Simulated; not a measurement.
# GaSiH (triplet): wB97M-V, B2PLYP over vertical spin and charge gaps, def2-QZVPP

Aim: run GaSiH (triplet) with these functionals over vertical spin and charge gaps, and hold them against the top wave-function level at the same points.

Program: an electronic-structure code, Gaussian basis. Level of theory: def2-QZVPP, all electrons in the functionals, frozen cores in the correlation of double hybrids and RPA. These are calculated values, not measurements.

Plan: wB97M-V, B2PLYP, at charge 0, triplet; charge 0, singlet; charge 0, quintet; charge 1, doublet; charge 1, quartet.

10 further runs of the same task are left out: 10 set aside as unsound or not needed.

## (1) What is computed

The geometry is a PBE0/def2-TZVP stationary point (not a proven minimum). No spin-orbit coupling is included. The filled d shell of Ga may be among the frozen orbitals whatever the setting's name suggests; the logs give the count.

3 atoms, charge 0, spin multiplicity 3.

Atoms are counted from 1 here; the program's logs count them from 0.

Bond lengths: Si1–Ga2 2.297 Å, Ga2–H3 1.577 Å. Angles: Si1–Ga2–H3 180.0°.

No dispersion term is added; wB97M-V holds VV10 nonlocal correlation.

The geometry shown and the zero of energy belong to the point charge 0, triplet. The yardstick, RCCSD(T), and other wave-function levels (R restricted, U unrestricted, valence and pair active spaces) come from earlier runs.

## (2) wB97M-V, charge 0, triplet

Contents of in.yaml:

```yaml
crystal:
  periodic: [false, false, false]
  atoms:
    - {symbol: Si, position_ang: [0.000000, 0.000000, 2.057200]}
    - {symbol: Ga, position_ang: [0.000000, 0.000000, -0.240000]}
    - {symbol: H, position_ang: [0.000000, 0.000000, -1.817200]}
basis:
  gaussian: {orbitals: "def2-QZVPP.json"}
magnetization: {spin_polarized: true, initial_magnetization: 2}
hamiltonian: {xc: {name: wB97M-V}}
output: {orbitals: {seedname: orbitals}}
```

Command:

```bash
$ dft run in.yaml --threads 1 --pin off --events-out ev --progress --plain --max-ram 2393MiB
```

The program printed:

```text
Functional definition: wB97M-V
  name "wB97M-V"
  cite "Mardirossian & Head-Gordon, J. Chem. Phys. 144, 214110 (2016) doi:10.1063/1.4952647"
  cite "Becke, J. Chem. Phys. 107, 8554 (1997) doi:10.1063/1.475007"
  cite "Vydrov & Van Voorhis, J. Chem. Phys. 133, 244103 (2010) doi:10.1063/1.3521275"
  # Of w^i u^j: cxij and so on, Table III.
  parameter omega = 0.3/bohr
  parameter cx = 0.15
  parameter cx01 = 1.007
  parameter cx10 = 0.259
  parameter css00 = 0.443
  parameter css04 = -1.437
  parameter css10 = -4.535
  parameter css20 = -3.390
  parameter css43 = 4.278
  parameter cos00 = 1.000
  parameter cos10 = 1.358
  parameter cos20 = 2.924
  parameter cos21 = -8.812
  parameter cos60 = -1.390
  parameter cos61 = 9.142
  parameter b = 6.0
  parameter c = 0.01
  gx(w, u) = 1 - cx + cx01*u + cx10*w
  gss(w, u) = css00 + css04*u^4 + css10*w + css20*w^2 + css43*w^4*u^3
  gos(w, u) = cos00 + cos10*w + (cos20 + cos21*u)*w^2 + (cos60 + cos61*u)*w^6
  exchange = spin_sum(e_x_unif_sr(omega)*gx(b97_w, b97_u_x)) + cx*exact_x_sr(omega) + exact_x_lr(omega)
  correlation = spin_sum(e_c_pw_mod_same_spin*gss(b97_w, b97_u_same))
      + integral(e_c_pw_mod_opposite_spin*gos(b97_w_opposite, b97_u_opposite)) + vv10(b, c)
990 factors; their error is unknown
174 factors; integrals over basis functions are off by at most 1.2e-4 eV
mean field evaluation 1: about -60266.8112 eV, gradient 1.3e1 eV
mean field evaluation 2: about -60266.9953 eV, gradient 1.5e1 eV
mean field evaluation 4: about -60267.3091 eV, gradient 5.0e-1 eV
mean field evaluation 8: about -60267.4062 eV, gradient 3.8e-2 eV
mean field evaluation 16: about -60267.4063 eV, gradient 6.6e-5 eV
mean field -60267.40625141 eV, -2214.7863290240 hartree, gradient 6.6e-5 eV, S^2 2.002632; 0 other end points of the search recorded, 0 dependent functions left out
reference -60267.40629437 eV, -2214.7863306029 hartree; 24, 22 occupied and 165, 167 virtual orbitals, 990 factors
Total energy: -60267.40629437 eV, -2214.7863306029 hartree
```

Wall time 27 s (1 thread of Arm Neoverse V1, shared host); peak memory 0.6 GiB.

From the report: ⟨S²⟩ of the determinant 2.003 (pure triplet: 2.00).

## (3) wB97M-V, charge 0, singlet

in.yaml, as its differences from that of step 2:

```diff
@@ -8,3 +8,3 @@
   gaussian: {orbitals: "def2-QZVPP.json"}
-magnetization: {spin_polarized: true, initial_magnetization: 2}
+magnetization: {spin_polarized: true, initial_magnetization: 0}
 hamiltonian: {xc: {name: wB97M-V}}
```

The command is unchanged.

The program printed:

```text
Functional definition: wB97M-V
  name "wB97M-V"
  cite "Mardirossian & Head-Gordon, J. Chem. Phys. 144, 214110 (2016) doi:10.1063/1.4952647"
  cite "Becke, J. Chem. Phys. 107, 8554 (1997) doi:10.1063/1.475007"
  cite "Vydrov & Van Voorhis, J. Chem. Phys. 133, 244103 (2010) doi:10.1063/1.3521275"
  # Of w^i u^j: cxij and so on, Table III.
  parameter omega = 0.3/bohr
  parameter cx = 0.15
  parameter cx01 = 1.007
  parameter cx10 = 0.259
  parameter css00 = 0.443
  parameter css04 = -1.437
  parameter css10 = -4.535
  parameter css20 = -3.390
  parameter css43 = 4.278
  parameter cos00 = 1.000
  parameter cos10 = 1.358
  parameter cos20 = 2.924
  parameter cos21 = -8.812
  parameter cos60 = -1.390
  parameter cos61 = 9.142
  parameter b = 6.0
  parameter c = 0.01
  gx(w, u) = 1 - cx + cx01*u + cx10*w
  gss(w, u) = css00 + css04*u^4 + css10*w + css20*w^2 + css43*w^4*u^3
  gos(w, u) = cos00 + cos10*w + (cos20 + cos21*u)*w^2 + (cos60 + cos61*u)*w^6
  exchange = spin_sum(e_x_unif_sr(omega)*gx(b97_w, b97_u_x)) + cx*exact_x_sr(omega) + exact_x_lr(omega)
  correlation = spin_sum(e_c_pw_mod_same_spin*gss(b97_w, b97_u_same))
      + integral(e_c_pw_mod_opposite_spin*gos(b97_w_opposite, b97_u_opposite)) + vv10(b, c)
990 factors; their error is unknown
174 factors; integrals over basis functions are off by at most 1.2e-4 eV
mean field evaluation 1: about -60266.1312 eV, gradient 1.3e1 eV
mean field evaluation 2: about -60266.3287 eV, gradient 1.5e1 eV
mean field evaluation 4: about -60266.6426 eV, gradient 4.8e-1 eV
mean field evaluation 8: about -60266.7398 eV, gradient 3.2e-2 eV
mean field evaluation 16: about -60266.7399 eV, gradient 1.7e-5 eV
mean field evaluation 32: about -60266.4858 eV, gradient 2.0e0 eV
mean field evaluation 64: about -60267.0860 eV, gradient 7.4e-1 eV
mean field -60267.15643371 eV, -2214.7771483929 hartree, gradient 2.3e-5 eV, S^2 1.002937; 5 other end points of the search recorded, 0 dependent functions left out
reference -60267.15647666 eV, -2214.7771499713 hartree; 23, 23 occupied and 166, 166 virtual orbitals, 990 factors
Total energy: -60267.15647666 eV, -2214.7771499713 hartree
```

Wall time 86 s (1 thread of Arm Neoverse V1, shared host); peak memory 0.64 GiB.

From the report: ⟨S²⟩ of the determinant 1.003 (pure singlet: 0.00). The determinant is far from a pure spin state, so its energy mixes those of several spin states (harmless only where they are near-degenerate, as at dissociation).

From charge 0, triplet: +24.1 kJ/mol.

## (4) wB97M-V, charge 0, quintet

in.yaml, as its differences from that of step 3:

```diff
@@ -8,3 +8,3 @@
   gaussian: {orbitals: "def2-QZVPP.json"}
-magnetization: {spin_polarized: true, initial_magnetization: 0}
+magnetization: {spin_polarized: true, initial_magnetization: 4}
 hamiltonian: {xc: {name: wB97M-V}}
```

The command is unchanged.

The program printed:

```text
Functional definition: wB97M-V
  name "wB97M-V"
  cite "Mardirossian & Head-Gordon, J. Chem. Phys. 144, 214110 (2016) doi:10.1063/1.4952647"
  cite "Becke, J. Chem. Phys. 107, 8554 (1997) doi:10.1063/1.475007"
  cite "Vydrov & Van Voorhis, J. Chem. Phys. 133, 244103 (2010) doi:10.1063/1.3521275"
  # Of w^i u^j: cxij and so on, Table III.
  parameter omega = 0.3/bohr
  parameter cx = 0.15
  parameter cx01 = 1.007
  parameter cx10 = 0.259
  parameter css00 = 0.443
  parameter css04 = -1.437
  parameter css10 = -4.535
  parameter css20 = -3.390
  parameter css43 = 4.278
  parameter cos00 = 1.000
  parameter cos10 = 1.358
  parameter cos20 = 2.924
  parameter cos21 = -8.812
  parameter cos60 = -1.390
  parameter cos61 = 9.142
  parameter b = 6.0
  parameter c = 0.01
  gx(w, u) = 1 - cx + cx01*u + cx10*w
  gss(w, u) = css00 + css04*u^4 + css10*w + css20*w^2 + css43*w^4*u^3
  gos(w, u) = cos00 + cos10*w + (cos20 + cos21*u)*w^2 + (cos60 + cos61*u)*w^6
  exchange = spin_sum(e_x_unif_sr(omega)*gx(b97_w, b97_u_x)) + cx*exact_x_sr(omega) + exact_x_lr(omega)
  correlation = spin_sum(e_c_pw_mod_same_spin*gss(b97_w, b97_u_same))
      + integral(e_c_pw_mod_opposite_spin*gos(b97_w_opposite, b97_u_opposite)) + vv10(b, c)
990 factors; their error is unknown
174 factors; integrals over basis functions are off by at most 1.2e-4 eV
mean field evaluation 1: about -60262.6650 eV, gradient 1.3e1 eV
mean field evaluation 2: about -60262.8908 eV, gradient 1.4e1 eV
mean field evaluation 4: about -60263.1506 eV, gradient 4.0e-1 eV
mean field evaluation 8: about -60263.2470 eV, gradient 2.0e-1 eV
mean field evaluation 16: about -60263.2473 eV, gradient 3.2e-4 eV
mean field evaluation 32: about -60263.8905 eV, gradient 4.6e0 eV
mean field -60263.99595370 eV, -2214.6610028947 hartree, gradient 9.0e-6 eV, S^2 6.004441; 4 other end points of the search recorded, 0 dependent functions left out
reference -60263.99599415 eV, -2214.6610043813 hartree; 25, 21 occupied and 164, 168 virtual orbitals, 990 factors
Total energy: -60263.99599415 eV, -2214.6610043813 hartree
```

It took 95 s on 1 thread of Arm Neoverse V1, shared host; peak memory 0.66 GiB.

From the report: ⟨S²⟩ of the determinant 6.004 (pure quintet: 6.00).

From charge 0, triplet: +329.0 kJ/mol.

## (5) wB97M-V, charge 1, doublet

in.yaml, as its differences from that of step 4:

```diff
@@ -8,3 +8,4 @@
   gaussian: {orbitals: "def2-QZVPP.json"}
-magnetization: {spin_polarized: true, initial_magnetization: 4}
+total_charge: 1
+magnetization: {spin_polarized: true, initial_magnetization: 1}
 hamiltonian: {xc: {name: wB97M-V}}
```

The command is unchanged.

The program printed:

```text
Functional definition: wB97M-V
  name "wB97M-V"
  cite "Mardirossian & Head-Gordon, J. Chem. Phys. 144, 214110 (2016) doi:10.1063/1.4952647"
  cite "Becke, J. Chem. Phys. 107, 8554 (1997) doi:10.1063/1.475007"
  cite "Vydrov & Van Voorhis, J. Chem. Phys. 133, 244103 (2010) doi:10.1063/1.3521275"
  # Of w^i u^j: cxij and so on, Table III.
  parameter omega = 0.3/bohr
  parameter cx = 0.15
  parameter cx01 = 1.007
  parameter cx10 = 0.259
  parameter css00 = 0.443
  parameter css04 = -1.437
  parameter css10 = -4.535
  parameter css20 = -3.390
  parameter css43 = 4.278
  parameter cos00 = 1.000
  parameter cos10 = 1.358
  parameter cos20 = 2.924
  parameter cos21 = -8.812
  parameter cos60 = -1.390
  parameter cos61 = 9.142
  parameter b = 6.0
  parameter c = 0.01
  gx(w, u) = 1 - cx + cx01*u + cx10*w
  gss(w, u) = css00 + css04*u^4 + css10*w + css20*w^2 + css43*w^4*u^3
  gos(w, u) = cos00 + cos10*w + (cos20 + cos21*u)*w^2 + (cos60 + cos61*u)*w^6
  exchange = spin_sum(e_x_unif_sr(omega)*gx(b97_w, b97_u_x)) + cx*exact_x_sr(omega) + exact_x_lr(omega)
  correlation = spin_sum(e_c_pw_mod_same_spin*gss(b97_w, b97_u_same))
      + integral(e_c_pw_mod_opposite_spin*gos(b97_w_opposite, b97_u_opposite)) + vv10(b, c)
990 factors; their error is unknown
174 factors; integrals over basis functions are off by at most 1.2e-4 eV
mean field evaluation 1: about -60259.3236 eV, gradient 1.0e1 eV
mean field evaluation 2: about -60259.6471 eV, gradient 7.8e0 eV
mean field evaluation 4: about -60259.7273 eV, gradient 3.3e-1 eV
mean field evaluation 8: about -60259.8212 eV, gradient 1.9e-2 eV
mean field evaluation 16: about -60259.8212 eV, gradient 3.5e-5 eV
mean field -60259.82119422 eV, -2214.5075833138 hartree, gradient 3.5e-5 eV, S^2 0.751570; 1 other end points of the search recorded, 0 dependent functions left out
reference -60259.82124477 eV, -2214.5075851715 hartree; 23, 22 occupied and 166, 167 virtual orbitals, 990 factors
Total energy: -60259.82124477 eV, -2214.5075851715 hartree
```

It took 44 s on 1 thread of Arm Neoverse V1, shared host; peak memory 0.62 GiB.

From the report: ⟨S²⟩ of the determinant 0.752 (pure doublet: 0.75).

From charge 0, triplet: +731.8 kJ/mol.

## (6) wB97M-V, charge 1, quartet

in.yaml, as its differences from that of step 5:

```diff
@@ -9,3 +9,3 @@
 total_charge: 1
-magnetization: {spin_polarized: true, initial_magnetization: 1}
+magnetization: {spin_polarized: true, initial_magnetization: 3}
 hamiltonian: {xc: {name: wB97M-V}}
```

Same command.

The program printed:

```text
Functional definition: wB97M-V
  name "wB97M-V"
  cite "Mardirossian & Head-Gordon, J. Chem. Phys. 144, 214110 (2016) doi:10.1063/1.4952647"
  cite "Becke, J. Chem. Phys. 107, 8554 (1997) doi:10.1063/1.475007"
  cite "Vydrov & Van Voorhis, J. Chem. Phys. 133, 244103 (2010) doi:10.1063/1.3521275"
  # Of w^i u^j: cxij and so on, Table III.
  parameter omega = 0.3/bohr
  parameter cx = 0.15
  parameter cx01 = 1.007
  parameter cx10 = 0.259
  parameter css00 = 0.443
  parameter css04 = -1.437
  parameter css10 = -4.535
  parameter css20 = -3.390
  parameter css43 = 4.278
  parameter cos00 = 1.000
  parameter cos10 = 1.358
  parameter cos20 = 2.924
  parameter cos21 = -8.812
  parameter cos60 = -1.390
  parameter cos61 = 9.142
  parameter b = 6.0
  parameter c = 0.01
  gx(w, u) = 1 - cx + cx01*u + cx10*w
  gss(w, u) = css00 + css04*u^4 + css10*w + css20*w^2 + css43*w^4*u^3
  gos(w, u) = cos00 + cos10*w + (cos20 + cos21*u)*w^2 + (cos60 + cos61*u)*w^6
  exchange = spin_sum(e_x_unif_sr(omega)*gx(b97_w, b97_u_x)) + cx*exact_x_sr(omega) + exact_x_lr(omega)
  correlation = spin_sum(e_c_pw_mod_same_spin*gss(b97_w, b97_u_same))
      + integral(e_c_pw_mod_opposite_spin*gos(b97_w_opposite, b97_u_opposite)) + vv10(b, c)
990 factors; their error is unknown
174 factors; integrals over basis functions are off by at most 1.2e-4 eV
mean field evaluation 1: about -60258.0878 eV, gradient 1.2e1 eV
mean field evaluation 2: about -60258.4502 eV, gradient 1.0e1 eV
mean field evaluation 4: about -60258.6269 eV, gradient 6.3e-1 eV
mean field evaluation 8: about -60258.6394 eV, gradient 7.1e-2 eV
mean field evaluation 16: about -60258.7309 eV, gradient 8.7e-4 eV
mean field -60258.73090843 eV, -2214.4675160498 hartree, gradient 9.0e-5 eV, S^2 3.756326; 0 other end points of the search recorded, 0 dependent functions left out
reference -60258.73095661 eV, -2214.4675178207 hartree; 24, 21 occupied and 165, 168 virtual orbitals, 990 factors
Total energy: -60258.73095661 eV, -2214.4675178207 hartree
```

Wall time 28 s (1 thread of Arm Neoverse V1, shared host); peak memory 0.6 GiB.

From the report: ⟨S²⟩ of the determinant 3.756 (pure quartet: 3.75).

From charge 0, triplet: +837.0 kJ/mol.

(Part 1 of 2 ends here.)
